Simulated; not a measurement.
# EuAg4Sb2 (R-3m): electronic structure

Aim: bands, density of states, charges and moments of EuAg4Sb2 (R-3m) at its relaxed cell.

Computed with an electronic-structure code (DFT PBE+U (U_eff = 6 eV on Eu 4f), scalar-relativistic, plane waves, PAW, unless a step's input says otherwise).

**Measured values to compare with.**

The cell at room temperature, in the hexagonal setting, has a = 4.7189 ± 0.0003 Å and c = 24.661 ± 0.003 Å, from Rietveld refinement of powder X-ray data on crushed flux-grown crystals [1]. Thermal expansion and zero-point motion make these lengths larger than those of a static lattice, by a rough few tenths of a per cent.

In zero field, single crystals order antiferromagnetically at 10.5 K and pass at 7.5 K into a second antiferromagnetic state; long-pulse heat capacity measurements show the lower transition to be first-order [1]. Above the ordering temperature, the source infers that ferromagnetic exchange dominates [1].

Curie-Weiss fits between 20 and 300 K, in 0.1 T, give effective moments per Eu of 7.86 ± 0.01 μB for field along c and 7.91 ± 0.01 μB for field in the ab plane [1]. At 2 K the magnetisation saturates at 6.9 μB per Eu for field along c, which the source compares with the 7 μB of Eu²⁺ [1]. Both the effective moments and the c-axis saturation fit a half-filled 4f shell.

Shubnikov-de Haas oscillations were recorded with a proximity detector oscillator in pulsed fields of 12–60 T along c. Two small orbits have frequencies of 160 and 193 T, with cyclotron masses of 0.16 ± 0.01 and 0.19 ± 0.01 mₑ; three larger ones, at 1120, 1273 and 1460 T, have masses of 0.67 ± 0.05, 0.68 ± 0.05 and 0.64 ± 0.04 mₑ [1]. Since the magnetisation along c at 2 K is already saturated below 4 T, these orbits probably belong to the field-polarised state, and a calculation with parallel Eu moments is the closer counterpart. The masses include electron-phonon enhancement, which raises them above the bare band masses.

Three values are less secure. A further frequency of 22 T [1] would complete only about one and a half periods in the field window, too few to fix an orbit area well. A combined Debye and Einstein fit to the heat capacity above the magnetic order gives a Debye temperature of 208 K, beside an Einstein temperature of 50 K, and a Sommerfeld coefficient of 22.3 mJ/mol K² [1]. In that range the lattice term far outweighs the electronic one, so the coefficient is a weak test of the density of states, and the Debye temperature is a parameter of the fit rather than a low-temperature elastic limit.

Sources

[1] "Large magnetoresistance and first-order phase transition in antiferromagnetic single-crystalline EuAg$_4$Sb$_2$" (2024, arXiv:2406.18252)

Compared below:

From “Large magnetoresistance and first-order phase transition in antiferromagnetic single-crystalline EuAg4Sb2”, 2024, arxiv:2406.18252, for a bulk crystal of EuAg4Sb2 at 300 K: lattice constant a 4.7189 ± 0.0003 Å; lattice constant c 24.661 ± 0.003 Å.

The results are compared with them further down.

### 1 The structure to begin with

It takes space group R-3m (No. 166, trigonal). The conventional cell has a = 4.771 Å, b = 4.771 Å, c = 25.015 Å, α = 90.00°, β = 90.00°, γ = 120.00°. Around Eu (site symmetry -3m) lie 6 Sb at 3.35 Å and 8 Ag at 3.57 to 3.73 Å. Ag (site symmetry 3m) is surrounded by 4 Sb at 2.86 to 3.22 Å and 6 Ag at 2.95 to 3.00 Å. Ag (site symmetry 3m) is surrounded by 3 Sb at 2.82 Å and 3 Ag at 2.95 Å. Sb (site symmetry 3m) is surrounded by 7 Ag at 2.82 to 3.22 Å.

Structure file:

```
CELL_PARAMETERS angstrom
2.38552 1.37588 8.33816
-2.38552 1.37588 8.33816
0.00000 -8.26515 0.00163
ATOMIC_POSITIONS crystal
Eu 0.00000 0.00000 0.00000
Ag 0.21424 0.21424 0.07138
Ag 0.28576 0.28576 0.42862
Ag 0.65041 0.65041 0.21692
Ag 0.84959 0.84959 0.28308
Sb 0.38564 0.38564 0.12880
Sb 0.11436 0.11436 0.37120
Eu 0.50000 0.50000 0.50000
Ag 0.71424 0.71424 0.57138
Ag 0.78576 0.78576 0.92862
Ag 0.15041 0.15041 0.71692
Ag 0.34959 0.34959 0.78308
Sb 0.88564 0.88564 0.62880
Sb 0.61436 0.61436 0.87120
```

The moments start at Eu 7.64, -7.64 μB.

### 2 A single point with the electronic structure

Input file input.yaml:

```yaml
crystal:
  lattice:
    - [2.3855185279, 1.3758799522, 8.3381631353]
    - [-2.3855185279, 1.3758799522, 8.3381631353]
    - [0.0, -8.265148052, 0.0016294324]
  atoms:
    - { symbol: Eu, position: [0.0, 0.0, 0.0], spin: 7.64 }
    - { symbol: Ag, position: [0.2142442846, 0.2142442846, 0.0713766994] }
    - { symbol: Ag, position: [1.2857557154, 1.2857557154, 0.4286233011] }
    - { symbol: Ag, position: [0.6504114868, 0.6504114868, 0.2169182975] }
    - { symbol: Ag, position: [0.8495885128, 0.8495885128, 0.2830817025] }
    - { symbol: Sb, position: [0.3856363568, 0.3856363568, 0.1287992237] }
    - { symbol: Sb, position: [1.114363643, 1.114363643, 0.3712007762] }
    - { symbol: Eu, position: [0.5, 0.5, 0.5], spin: -7.64 }
    - { symbol: Ag, position: [0.7142442846, 0.7142442846, 0.5713766989] }
    - { symbol: Ag, position: [1.7857557154, 1.7857557154, 0.9286233006] }
    - { symbol: Ag, position: [1.1504114872, 1.1504114872, 0.7169182975] }
    - { symbol: Ag, position: [1.3495885132, 1.3495885132, 0.7830817025] }
    - { symbol: Sb, position: [0.885636357, 0.885636357, 0.6287992238] }
    - { symbol: Sb, position: [1.6143636432, 1.6143636432, 0.8712007763] }
basis:
  ecutwfc: 420
  ecutrho_ratio: 4
kpoints:
  mp_grid: { grid: [8, 8, 4] }
  band_path:
    path:
      - [[0.0, 0.0, 0.0], [-0.34241941, 0.34241941, 0.0]]
      - [[0.34241941, 0.65758059, -1.0], [0.5, 0.5, -1.0], [0.0, 0.0, 0.0], [0.0, 0.0, -1.0], [-0.1848951, 0.1848951, -1.0]]
      - [[-0.8151049, -0.1848951, 0.0], [-0.5, -0.5, 0.0], [0.0, 0.0, 0.0]]
      - [[-0.5, 0.0, -0.5], [0.0, 0.0, 0.0], [0.0, 0.5, -0.5]]
    npoints: 10
hamiltonian:
  xc: pbe
  hubbard: { sites: [{ species: Eu, l: f, u_eff: 6.0 }] }
scf:
  occupations: { method: gaussian, width: 0.05 }
  lower_state_search: "off"
  n_extra_bands: 73
output:
  forces: true
  stress: true
  eigenvalues: true
  populations: true
  hubbard: { sites: [{ species: Eu, l: f }] }
  dos: { projected: true, de: 0.02, nscf_kmesh: { grid: [12, 12, 6] } }
  bader: false
magnetization:
  spin_polarized: true
checkpoint:
  read: start.run
  write: ck
  compress: false
  write_wavefunctions: false
  write_every: 100000
```

It reads its starting density from start.run, saved by an earlier run on this cell.

On the command line:

```console
$ dft run input.yaml --threads 8 --pin off --max-ram 22528MiB --backend cpu --events-out ev --progress --plain --runs-dir out
```

Output:

```text
Warning: RAYON_NUM_THREADS=8 ignored (pool sized by the plan → 8); use --threads N
Eu: projections on atomic orbitals take those of the free atom [Kr 4d10] 4f7 5s2 5p6 5d0 6s2, of charge +0.00 (hamiltonian.pseudopotentials.projection_atoms); the dataset's partial waves leave at most 1.0e-3 of an orbital's norm unspanned inside its sphere
Ag: projections on atomic orbitals take those of the free atom [Ar 3d10] 4s2 4p6 4d10 5s1, of charge +0.00 (hamiltonian.pseudopotentials.projection_atoms); the dataset's partial waves leave at most 1.2e-5 of an orbital's norm unspanned inside its sphere
Sb: projections on atomic orbitals take those of the free atom [Kr] 4d10 5s2 5p3, of charge +0.00 (hamiltonian.pseudopotentials.projection_atoms); the dataset's partial waves leave at most 3.6e-6 of an orbital's norm unspanned inside its sphere
scf.n_extra_bands = 73 over 123 filled bands (N_el = 246.0): the run solves 196 bands
Engine: dft, aarch64-unknown-linux-gnu
Pseudopotentials: kind: paw
Pseudopotential: Eu, paw, valence charge 17, recommended cutoff 420 eV (normal), Eu.paw
Pseudopotential: Ag, paw, valence charge 19, recommended cutoff 420 eV (normal), Ag.paw
Pseudopotential: Sb, paw, valence charge 15, recommended cutoff 420 eV (normal), Sb.paw
Functional definition: PBE
  parameter kappa = 0.804
  parameter beta = 0.06672455060314922
  exchange = pbe_x(kappa = kappa, mu = beta*pi^2/3)
  correlation = pbe_c(beta = beta)
Crystal: 14 atoms, lattice volume = 328.812 Å³
Basis set: ecut = 420 eV, 6403 PW (Γ), exchange–correlation on 120×120×120 points (8 copies of the dense FFT grid, shifted against one another)
Bands: 196, of which v1, the nominal top of the filled ones, is band 123 counted from 1 (122 counted from 0)
Symmetry: 4 space group operations
Space group: C2/m (ITA 12), of the structure as read, at distance tolerance 6.9e-5 Å
Magnetic group: BNS 12.63 (UNI 70), of the structure as read, at distance tolerance 6.9e-5 Å
k-points: 78 of 256
Non-local potential: Eu, projectors of the file, l = 0: 3, l = 1: 2, l = 2: 2, l = 3: 3
Non-local potential: Ag, projectors of the file, l = 0: 3, l = 1: 2, l = 2: 2, l = 3: 1
Non-local potential: Sb, projectors of the file, l = 0: 2, l = 1: 2, l = 2: 2, l = 3: 2
PAW form: soft (Blöchl's): semilocal exchange-correlation on the pseudo side does not see the compensation charge
PAW one-centre angular grid: Eu, 590 points (default); XC on 64 Gauss nodes
PAW one-centre angular grid: Ag, 590 points (default); XC on 64 Gauss nodes
PAW one-centre angular grid: Sb, 590 points (default); XC on 64 Gauss nodes
Initial density: read from a saved state, or passed on in memory by an earlier SCF of this step, an earlier step, the calling program or the single point that the run made first
Starting moments: Σ|m| = 15.28 μB on 2 of 14 sites; this step starts from the density that it was given
Initial wavefunctions: pseudopotential atomic-orbital guess
Functional: x = pbe(κ = 0.804, μ = 0.2195149727645171), c = pbe(β = 0.06672455060314922)
the translation (0.5, 0.5, 0.5) carries every atom to within crystal.symmetry.tolerance of an atom of its element with the starting moment reversed, but both spin channels are solved: the run starts from a saved state that isn't shown to keep it, or this solve from the single point that its walk made first
iter 1 solved again at ethr=3.45e-8 eV; its pass at ethr=3.10e-3 eV (dr2=8.48e-5 eV) is discarded
SCF iter   1: F=—  HF=-104199.383341 eV  |F-HF|=—  |Δ(HF+E_count)|=         —  Δρ=1.04e-7 (↑1.03e-7 ↓1.04e-7)  dr2=7.42e-11  dr2_m=3.28e-12  M=-0.000 μB ∫|m|=14.372 μB  β_m=0.30  ethr=3.45e-8  ⟨swp⟩=10.6  Hψ=252949  notcnv=0  defer=78
eigensolver tolerance schedule: the retry pair's looser diagonalisation over-reported the residual by 1142107.09 of it (diagonalisation noise at an unbounded share of the residual, at the tolerance the schedule requests for it); recorded, not acted on — ethr = c·dr2/N_el stays at c = 1.0e-1
preconditioner: auto → Kerker (q_TF=auto, 2.599 Å⁻¹)  [metal: Δε(μ)=0.021 eV  Ē_g=13.963 eV  σ=0.050 eV  W_gap=0.23  n_scr=96 (ndim 8)  ℏωp=24.1 eV  f_vac=0.000  D(μ)=1.90/eV (n_scr^D=6)]
spin=Collinear: Kerker preconditioning applied to the charge; magnetization (m = ρ↑ − ρ↓) channel mixes plain (no charge-response kernel on spin).
SCF iter   2: F=-104199.383331 eV  HF=-104199.383331 eV  |F-HF|=2.91e-11  |Δ(HF+E_count)|=   1.02e-5  Δρ=2.42e-8 (↑2.42e-8 ↓2.40e-8)  dr2=6.35e-12  dr2_m=4.47e-13  M=-0.000 μB ∫|m|=14.372 μB  ethr=1.00e-12  ⟨swp⟩=12.4  Hψ=150364  notcnv=0
SCF 1 converged in 2 iterations: F = -104199.383331 eV  dr2 = 6.35e-12
NSCF: frozen V_eff on 94 k-points
the translation (0.5, 0.5, 0.5) carries every atom to within crystal.symmetry.tolerance of an atom of its element with the starting moment reversed, but both spin channels are solved: the SCF whose density it solves on was not solved under it
NSCF: frozen V_eff on 242 k-points
WARN: projection on atomic orbitals: k-points taken up at once cut from 8 to 1, because with 8 the step behind the band solve would hold 19.31 GiB, which leaves less of the 19.20 GiB that the run is held to free than the plan keeps spare. No result changes, only that step's time; the quickstart says how the count is chosen, under Runs that do not fit in memory. More memory leaves room for more at once. The budget is what a run with no `--max-ram-frac` typed is planned for, 0.8 of the host's memory or its container's limit. More memory there lifts it, and so does a share over 0.88 that is typed (of such a share the budget is ten elevenths): it raises the run's memory maximum, which was set by `hard-limit-fraction`, `--max-ram-frac`'s share of the host's memory or its container's limit, at most the whole, as far as the next of its terms, where there is one: `probe`, the memory found free on the host or within its container's limit (plus what this process already holds); `override`, `--max-ram` where it is given. Any share over 0.8 that is typed lifts the line past which a step that moves the results is taken, a check withheld or the run refused, where the run's maximum is over that line (a solve whose refusal would end the run behind finished work has the maximum for that line already, as a rule); one under the present maximum lowers that maximum, and the budget with it
the translation (0.5, 0.5, 0.5) carries every atom to within crystal.symmetry.tolerance of an atom of its element with the starting moment reversed, but both spin channels are solved: the SCF whose density it solves on was not solved under it
SCF converged after 2 iterations
Magnetization: -0.0000 μB (123.0000 up, 123.0000 down)
Absolute magnetization: 14.3781 μB (∫|ρ↑−ρ↓|, with the PAW one-centre terms)
Spin contamination: 7.0304 ħ² per cell (⟨S²⟩ above its minimum at these occupations)
Per-site moments (μB) at R_I (Å): [(6.948207207562202, 1.381745884512315), (-0.0004307613682522916, 1.1790426579651), (0.00043076228745711086, 1.1790426593431942), (0.0007725902659873664, 1.162389933352702), (-0.0007725905838021696, 1.1623899339230694), (-0.005566151176633664, 1.1623899339230694), (0.005566155027741201, 1.162389933352702), (-6.948207220732467, 1.3817458853895563), (0.0004307622874567352, 1.1790426593431929), (-0.0004307613682549685, 1.1790426579651012), (-0.0007725905838023189, 1.1623899339230697), (0.0007725902659876766, 1.1623899333527017), (0.0055661550277405865, 1.1623899333527017), (-0.005566151176633475, 1.1623899339230697)]
Free energy (F): -104199.383331 eV
Harris-Foulkes:  -104199.383331 eV  (|F-HF|=2.91e-11)
Internal energy: -104199.380960 eV  (E = F + TS)
E sigma→0 (E₀):  -104199.382145 eV
Entropy (-TS):   -0.002372 eV (-0.169 meV/atom)
Fermi energy:    13.298279 eV
--- Per-component energies (eV) ---
  E_band       = -2961.734221
  E_kinetic    = 5746.622511
  E_local      = -34133.926691  (includes V_loc(G=0)·N_el)
  E_nonlocal   = 3057.021899
  E_hartree    = 15407.822461
  E_xc         = -2384.167867
  E_vxc        = -2666.305023  (∫ρ·V_xc dr)
  E_hubbard    = 0.191050  (on-site DFT+U / exact-exchange correction)
  E_vhub       = -41.541668  (the Hubbard potential's part of the band-sum identity)
  E_paw        = -62309.754111  (= ΣΔE_a)
  E_vpaw       = -5739.252647  (= ΣTr[D̂ρ^β])
  E_aug_tail   = 0.002515  (compensation charges beyond the density's cutoff)
  E_ewald      = -29583.192726
  E_smearing   = -0.002372  (= −TS)
  E_closure    = -0.000000  (closes the sum)
  Σ components = -104199.383331   (vs F -104199.383331, Δ=0.00e0)
--- Forces (eV/Å), atoms counted from 1 ---
  atom   1  Eu     0.00000000     0.00000000     0.00000000
  atom   2  Ag     0.00000000     0.00025081     0.00147406
  atom   3  Ag     0.00000000    -0.00025081    -0.00147406
  atom   4  Ag     0.00000000     0.00038949    -0.00238994
  atom   5  Ag     0.00000000    -0.00038950     0.00238998
  atom   6  Sb     0.00000000    -0.00008006    -0.00184362
  atom   7  Sb     0.00000000     0.00008006     0.00184361
  atom   8  Eu     0.00000000     0.00000000     0.00000000
  atom   9  Ag     0.00000000     0.00025081     0.00147406
  atom  10  Ag     0.00000000    -0.00025081    -0.00147406
  atom  11  Ag     0.00000000     0.00038950    -0.00238998
  atom  12  Ag     0.00000000    -0.00038949     0.00238994
  atom  13  Sb     0.00000000    -0.00008006    -0.00184361
  atom  14  Sb     0.00000000     0.00008006     0.00184362
  max |Σ_I F_I| component: 4.34e-19 eV/Å
--- Stress (GPa, compression-positive) ---
       -0.003794       0.000000       0.000000
        0.000000      -0.010784      -0.007970
        0.000000      -0.007970      -0.004615
  P = ⅓ Tr σ = -0.0064 GPa (-0.064 kbar)
--- Band table (eV; the first three rows and the last of 156) ---
[... 4 lines left out ...]
Occupation matrices written to <dir>
--- Löwdin populations: 14 sites ---
  site symbol       q [e]    m [muB]
     0     Eu     17.1138     7.1244
     1     Ag     18.6090    -0.0013
     2     Ag     18.6090     0.0013
     3     Ag     18.5658     0.0007
     4     Ag     18.5658    -0.0007
     5     Sb     15.5069    -0.0123
     6     Sb     15.5069     0.0123
     7     Eu     17.1138    -7.1244
     8     Ag     18.6090     0.0013
     9     Ag     18.6090    -0.0013
    10     Ag     18.5658    -0.0007
    11     Ag     18.5658     0.0007
    12     Sb     15.5069     0.0123
    13     Sb     15.5069    -0.0123
  spilling = 0.004251 (of n_electrons = 246.000000)
--- Occupation matrices: 2 shells (run DFT+U table (all-electron-ortho-atomic); ε = 3.01e-6) ---
  Eu0 f_4F: site group C2h (2/m)
  Eu0 f_4F up     Tr n = 6.9777  λ = 0.995 0.995 0.996 0.998 0.998 0.998 0.998  [z(x2-y2) 0.94 Bu(1.00) | xyz 0.93 Au(1.00) | z3 0.58 Bu(1.00) | y(3x2-y2) 0.58 Bu(1.00) | xz2 0.89 Au(1.00) | yz2 0.94 Bu(1.00) | x(x2-3y2) 0.96 Au(1.00)]
  Eu0 f_4F dn     Tr n = 0.0096  λ = 0.001 0.001 0.001 0.001 0.002 0.002 0.002  [y(3x2-y2) 0.62 Bu(1.00) | x(x2-3y2) 1.00 Au(1.00) | xz2 0.98 Au(1.00) | yz2 0.99 Bu(1.00) | z(x2-y2) 0.98 Bu(1.00) | xyz 0.98 Au(1.00) | z3 0.62 Bu(1.00)]
  Eu7 f_4F: site group C2h (2/m)
  Eu7 f_4F up     Tr n = 0.0096  λ = 0.001 0.001 0.001 0.001 0.002 0.002 0.002  [y(3x2-y2) 0.62 Bu(1.00) | x(x2-3y2) 1.00 Au(1.00) | xz2 0.98 Au(1.00) | yz2 0.99 Bu(1.00) | z(x2-y2) 0.98 Bu(1.00) | xyz 0.98 Au(1.00) | z3 0.62 Bu(1.00)]
  Eu7 f_4F dn     Tr n = 6.9777  λ = 0.995 0.995 0.996 0.998 0.998 0.998 0.998  [z(x2-y2) 0.94 Bu(1.00) | xyz 0.93 Au(1.00) | z3 0.58 Bu(1.00) | y(3x2-y2) 0.58 Bu(1.00) | xz2 0.89 Au(1.00) | yz2 0.94 Bu(1.00) | x(x2-3y2) 0.96 Au(1.00)]
  Tr n, λ and their labels are of the run-group-symmetrised matrices; stabiliser: 8 of 16 elements of G0×{1,Θ} (closed), max defect 1.9e-9 at τ = 6.4e-7
```

Run time: 14 min. Hardware: 8 threads of Arm Neoverse V1, shared host; peak memory 19 GiB.

Result: volume 23.487 Å³/atom, pressure -0.01 GPa, metallic, moments in the atoms' spheres Eu 6.95, -6.95 μB.

Levels next to the Fermi level at the named points, in eV from the Fermi level:

| point | filled | empty |
| --- | --- | --- |
| Γ ↑ | -0.66 -0.59 -0.58 | 0.01 0.52 0.52 |
| C ↑ | -1.38 -1.30 -0.97 | 0.18 0.87 1.58 |
| C2 ↑ | -1.38 -1.30 -0.97 | 0.18 0.87 1.58 |
| Y2 ↑ | -0.55 -0.53 -0.45 | 0.32 0.42 0.42 |
| M2 ↑ | -0.66 -0.59 -0.58 | 0.01 0.52 0.52 |
| D ↑ | -1.47 -1.43 -0.84 | 0.15 1.31 1.68 |
| D2 ↑ | -1.47 -1.43 -0.84 | 0.15 1.31 1.68 |
| A ↑ | -0.55 -0.53 -0.45 | 0.32 0.42 0.42 |
| L2 ↑ | -1.01 -0.66 -0.47 | 0.85 1.06 1.10 |
| V2 ↑ | -1.01 -0.66 -0.47 | 0.85 1.06 1.10 |
| Γ ↓ | -0.66 -0.59 -0.58 | 0.01 0.52 0.52 |
| C ↓ | -1.38 -1.30 -0.97 | 0.18 0.87 1.58 |
| C2 ↓ | -1.38 -1.30 -0.97 | 0.18 0.87 1.58 |
| Y2 ↓ | -0.55 -0.53 -0.45 | 0.32 0.42 0.42 |
| M2 ↓ | -0.66 -0.59 -0.58 | 0.01 0.52 0.52 |
| D ↓ | -1.47 -1.43 -0.84 | 0.15 1.31 1.68 |
| D2 ↓ | -1.47 -1.43 -0.84 | 0.15 1.31 1.68 |
| A ↓ | -0.55 -0.53 -0.45 | 0.32 0.42 0.42 |
| L2 ↓ | -1.01 -0.66 -0.47 | 0.85 1.06 1.10 |
| V2 ↓ | -1.01 -0.66 -0.47 | 0.85 1.06 1.10 |

Bands that cross the Fermi level on the path (counted from 0), with the number of crossings: 121 ↑: 8, 122 ↑: 12, 123 ↑: 6, 121 ↓: 8, 122 ↓: 12, 123 ↓: 6.

The density of states, summed over windows 1 eV wide (Fermi level at zero):

| from | to | up | down | Ag 4d | Sb 5p | Eu 5d | Eu 4f | Ag 5s |
| --- | --- | --- | --- | --- | --- | --- | --- | --- |
| -7 | -6 | 0.00 | 0.00 | 0.00 | 0.00 | 0.00 | 0.00 | 0.00 |
| -6 | -5 | 15.89 | 15.89 | 26.19 | 2.86 | 0.29 | 0.02 | 1.87 |
| -5 | -4 | 19.97 | 19.97 | 36.95 | 1.48 | 0.33 | 0.05 | 0.58 |
| -4 | -3 | 6.95 | 6.95 | 10.95 | 1.40 | 0.25 | 0.07 | 0.79 |
| -3 | -2 | 9.83 | 9.83 | 2.05 | 2.72 | 0.55 | 13.06 | 0.85 |
| -2 | -1 | 4.24 | 4.24 | 1.38 | 4.33 | 0.80 | 0.71 | 0.62 |
| -1 | 0 | 2.06 | 2.06 | 0.64 | 2.36 | 0.56 | 0.06 | 0.17 |
| 0 | 1 | 1.32 | 1.32 | 0.14 | 0.57 | 0.84 | 0.01 | 0.45 |
| 1 | 2 | 3.58 | 3.58 | 0.36 | 1.27 | 1.60 | 0.02 | 2.21 |
| 2 | 3 | 3.75 | 3.75 | 0.21 | 1.11 | 2.41 | 0.03 | 1.77 |
| 3 | 4 | 4.93 | 4.93 | 0.16 | 1.16 | 3.84 | 0.03 | 1.69 |
| 4 | 5 | 4.24 | 4.24 | 0.10 | 0.91 | 3.21 | 0.03 | 1.14 |
| 5 | 6 | 4.52 | 4.52 | 0.07 | 1.07 | 1.94 | 0.06 | 0.82 |

The projection uses the shells of the potentials' files: it has no valence p orbitals on Eu, Ag, so such weight is missing from the shares.

How the shells are filled (orbitals counted by the eigenvalues of the occupation matrices):

| shell | channel | electrons | over 0.8 | 0.2 to 0.8 | under 0.2 |
| --- | --- | --- | --- | --- | --- |
| Eu 4f (atom 1) | up | 6.98 | 7 | 0 | 0 |
| Eu 4f (atom 1) | down | 0.01 | 0 | 0 | 7 |
| Eu 4f (atom 8) | up | 0.01 | 0 | 0 | 7 |
| Eu 4f (atom 8) | down | 6.98 | 7 | 0 | 0 |

Spin moments on the atoms, as numbers (put along z; the direction is arbitrary without spin–orbit coupling):

| atom | x (μB) | y (μB) | z (μB) |
| --- | --- | --- | --- |
| Eu1 | 0.00 | 0.00 | 6.95 |
| Eu8 | 0.00 | 0.00 | -6.95 |

### 3 Summary of results

| quantity | value |
| --- | --- |
| pressure | -0.01 GPa |
| gap | none (metal) |
| states at the Fermi level | 1.9 per eV per cell |
| spin moments in spheres | Eu 6.95, -6.95 μB |

Only this one magnetic order is considered here. It comes out metallic; the largest share of the states at the Fermi level is Sb 5p (37 % of the projected weight, then Eu 5d with 31 %). Measured lattice constant a of EuAg4Sb2: 4.7189 Å (300 K; “Large magnetoresistance and first-order phase transition in antiferromagnetic single-crystalline EuAg4Sb2”, 2024, arxiv:2406.18252). This calculation gives 4.771 Å (+1.1 %). The calculation is for 0 K without zero-point motion. Against the measured lattice constant c of EuAg4Sb2, 24.661 Å (300 K; “Large magnetoresistance and first-order phase transition in antiferromagnetic single-crystalline EuAg4Sb2”, 2024, arxiv:2406.18252), the calculated 25.015 Å is off by +1.4 %. With a Hubbard U or exact exchange the result depends on the state in which the open shell ends, and a lower one can't be excluded. Spin–orbit coupling is left out, though the cell holds Eu; it can open a gap where p bands cross. Spin–orbit coupling is left out, though the cell holds Eu; it splits the 4f levels.
